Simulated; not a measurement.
# MgSiN: a trial structure relaxed, part 3 of 3

The task: take a trial cell of MgSiN to zero force and stress.

DFT PBE, scalar-relativistic, plane waves, PAW.

### 5 Spin check on a coarse mesh

input.yaml reads:

```yaml
crystal:
  lattice:
    - [2.7328109804, 0.0, 0.0]
    - [0.0, 2.7328109804, 0.0]
    - [0.0, 0.0, 6.0718990176]
  atoms:
    - { symbol: Mg, position: [0.5, 0.5, 0.5] }
    - { symbol: Si, position: [0.5, 0.5, 0.0] }
    - { symbol: "N", position: [0.0, 0.0, 0.0], spin: 1.0 }
basis:
  ecutwfc: 420
kpoints:
  mp_grid: { grid: [6, 6, 4] }
hamiltonian:
  xc: pbe
scf:
  occupations: { method: gaussian, width: 0.1 }
  lower_state_search: "off"
output:
  forces: true
  stress: true
  eigenvalues: true
  populations: true
magnetization:
  spin_polarized: true
```

The run is started by

```bash
> dft run input.yaml --threads 1 --pin off --max-ram 2560MiB --backend cpu --events-out ev --progress --plain --runs-dir out
```

Standard output, shortened:

```text
[...]
SCF converged after 21 iterations
Magnetization: -0.0000 μB (9.5000 up, 9.5000 down)
Absolute magnetization: 0.0000 μB (∫|ρ↑−ρ↓|, with the PAW one-centre terms)
Spin contamination: 0.0000 ħ² per cell (⟨S²⟩ above its minimum at these occupations)
Per-site moments (μB) at R_I (Å): [(-1.144834122361915e-6, 1.127284529415), (1.8241077930947935e-8, 0.7971105350760326), (-2.7663714353313893e-7, 0.7971105350760326)]
[...]
  P = ⅓ Tr σ = 0.5339 GPa (5.339 kbar)
--- Band table (eV; the first three rows and the last of 60) ---
  k-point 0 ↑: bands = ["-68.1622", "-34.9133", "-34.8758", "-34.8758", "-11.2016", "0.5723", "2.1344", "3.2824", "3.2824", "7.2298", "9.2131", "12.9860", "14.7844", "15.1663"]
[...]
--- Löwdin populations: 3 sites ---
  site symbol       q [e]    m [muB]
     0     Mg      9.3618    -0.0000
     1     Si      3.3061     0.0000
     2      N      5.8261    -0.0000
  spilling = 0.026628 (of n_electrons = 19.000000)
```

Run time: 2.9 s. Hardware: 1 thread of Intel Xeon 6975P-C (Granite Rapids), shared host; peak memory 0.33 GiB.

Site by site:

| atom | Löwdin electrons |
| --- | --- |
| Mg1 | 9.36 |
| Si2 | 3.31 |
| N3 | 5.83 |

The Löwdin counts miss 0.51 of the 19 electrons, which the atomic orbitals do not span, so they are no charges.

The same cell is solved with trial moments on N. The largest site moment that stays is 0.00 μB and the cell's total 0.00 μB. The workflow keeps spin only above 0.25 μB on a site, so the next run goes without spin.

### 6 Relaxation on the finer mesh

The end of the coarse run is made exact in the group found at a tolerance of 0.06 Å and reduced to its primitive cell.

input.yaml reads:

```yaml
crystal:
  lattice:
    - [2.7328109804, 0.0, 0.0]
    - [0.0, 2.7328109804, 0.0]
    - [0.0, 0.0, 6.0718990176]
  atoms:
    - { symbol: Mg, position: [0.5, 0.5, 0.5] }
    - { symbol: Si, position: [0.5, 0.5, 0.0] }
    - { symbol: "N", position: [0.0, 0.0, 0.0] }
basis:
  ecutwfc: 420
kpoints:
  mp_grid: { grid: [16, 16, 8] }
hamiltonian:
  xc: pbe
scf:
  occupations: { method: gaussian, width: 0.1 }
output:
  forces: true
  stress: true
  eigenvalues: true
relax:
  adjacent_minimum: "off"
  f_tol: 0.01
  max_steps: 80
  cell: { stress_tol: 0.05 }
```

The run is started by

```bash
> dft run input.yaml --threads 1 --pin off --max-ram 2560MiB --backend cpu --events-out ev --progress --plain --runs-dir out
```

Standard output, shortened:

```text
Warning: RAYON_NUM_THREADS=1 ignored (pool sized by the plan → 1); use --threads N
[...]
[... 5 set-up lines as earlier in the session ...]
[...]
Crystal: 3 atoms, lattice volume = 45.346 Å³
[...]
  cell:  # Å, volume = 44.8058 Å³
    - [2.7296021465496407, 1.176140050494798e-34, 4.0588418829539506e-34]
    - [9.916474935544376e-35, 2.7296021465496407, 2.5090987743889023e-33]
    - [1.0657802150078252e-33, 5.5748438119358705e-33, 6.0136096299809285]
  atoms:
    - { symbol: Mg, position: [0.5, 0.5, 0.4999999999999999] }
    - { symbol: Si, position: [0.5, 0.5, -4.276423536147513e-50] }
    - { symbol: N, position: [4.3229181639320044e-33, 5.0928707523338244e-36, 0.0] }
```

Wall time 20 s (1 thread of Intel Xeon 6975P-C (Granite Rapids), shared host); peak memory 0.45 GiB.

The steps of the relaxation:

| step | E - E(step 1) (eV/cell) | largest force component (eV/Å) | pressure (GPa) | volume (Å³) |
| --- | --- | --- | --- | --- |
| 1 | 0.0000 | 0.0000 | -0.62 | 45.35 |
| 2 | -0.0018 | 0.0000 | -0.08 | 44.82 |
| 3 | -0.0018 | 0.0000 | -0.05 | 44.81 |
| 4 | -0.0018 | 0.0000 | 0.00 | 44.81 |
| 5 | -0.0012 | 0.0000 | -0.02 | 44.81 |

Step 1 is the start. Step 5 repeats the geometry before it on a plane-wave basis chosen anew for that cell, so its energy need not be comparable with the rows above.

|  | before | after | change |
| --- | --- | --- | --- |
| a (Å) | 2.733 | 2.730 | -0.1 % |
| b (Å) | 2.733 | 2.730 | -0.1 % |
| c (Å) | 6.072 | 6.014 | -1.0 % |
| volume (Å³/atom) | 15.12 | 14.94 | -1.2 % |
| shortest distance (Å) | 1.932 | 1.930 | -0.1 % |
| space group (0.01 Å) | P4/mmm | P4/mmm | same |

Forces and stress were held to the start's 16 operations: a distortion of lower symmetry was not tested.

### 7 The same system, input altered

input.yaml: that of step 6 with these lines changed.

```diff
@@ -12,3 +12,3 @@
 kpoints:
-  mp_grid: { grid: [16, 16, 8] }
+  mp_grid: { grid: [1, 1, 1] }
 hamiltonian:
@@ -17,6 +17,7 @@
   occupations: { method: gaussian, width: 0.1 }
+  max_iter: 80
 output:
   forces: true
+  eigenvalues: true
   stress: true
-  eigenvalues: true
 relax:
```

The run is started by

```bash
> dft run input.yaml --threads 1 --pin off --max-ram 2560MiB --backend cpu --events-out ev --progress --plain --runs-dir out
```

Standard output, shortened:

```text
Warning: RAYON_NUM_THREADS=1 ignored (pool sized by the plan → 1); use --threads N
[...]
[... 5 set-up lines as earlier in the session ...]
[...]
Crystal: 3 atoms, lattice volume = 45.346 Å³
[...]
  cell:  # Å, volume = 51.4380 Å³
    - [2.779187883718644, 1.1011899492377766e-34, -5.257083477152381e-34]
    - [-3.7475050628510724e-35, 2.779187883718644, -5.9037618220807964e-34]
    - [-5.12191114704502e-34, -1.3117279557472306e-33, 6.659603587614211]
  atoms:
    - { symbol: Mg, position: [0.49999999999999994, 0.49999999999999994, 0.49999999999999994] }
    - { symbol: Si, position: [0.49999999999999994, 0.49999999999999994, 1.0691058840368783e-50] }
    - { symbol: N, position: [-4.293657097965329e-33, -1.35809886728902e-35, 0.0] }
```

Wall time 2.4 s (1 thread of Intel Xeon 6975P-C (Granite Rapids), shared host); peak memory 0.29 GiB.

### 8 A look at that input

The run converged and reported no error. That alone doesn't make the input a sound one.

In the input, kpoints.mp_grid.grid is [1, 1, 1]. One k-point can't sample the Brillouin zone of so small a cell.

The way back: set kpoints.mp_grid.grid to [16, 16, 8].

| run | ending | energy change | pressure (GPa) | gap (eV) | force (eV/Å) | cycles | time |
| --- | --- | --- | --- | --- | --- | --- | --- |
| step 6 | converged | 0 | 0.0 | 0.00 | 0.00 | - | 20 s |
| altered | converged | -641.1 meV/atom | 0.0 | 0.00 | 0.00 | - | 2.4 s |

Changing the k-point mesh moves the energy by -641.1 meV/atom, and the final volume goes from 44.81 to 51.44 Å³. Sampling errors of the energy have no fixed sign. Cost: 2.4 s against 20 s.

### 9 Outcome

The summary covers parts 1 to 3. Changes of volume or cell count from the first structure of part 1.

```
                                                              quantity                                                                      value
                                symmetry at the end (tolerance 0.05 Å)                                               space group P4/mmm (No. 123)
                                                     conventional cell  a = 2.730 Å, b = 2.730 Å, c = 6.014 Å, α = 90.00°, β = 90.00°, γ = 90.00°
                                                                volume                                                              14.94 Å³/atom
energy over the elements (uncorrected; H, N, O, F and Cl as molecules)                                                              +0.40 eV/atom
                                                       gap on the mesh                                                               none (metal)
```

In words: The space group P4/mmm (No. 123) is kept, and the volume per atom grows by 14.6 % from the first guess. With a positive formation energy it can't be a ground state. No finished test with a distortion of lower symmetry is shown, so the end may be a saddle point. A spin-polarised run here lost its starting moments, which speaks against magnetism, though one start doesn't rule it out. Other magnetic orders were not searched.
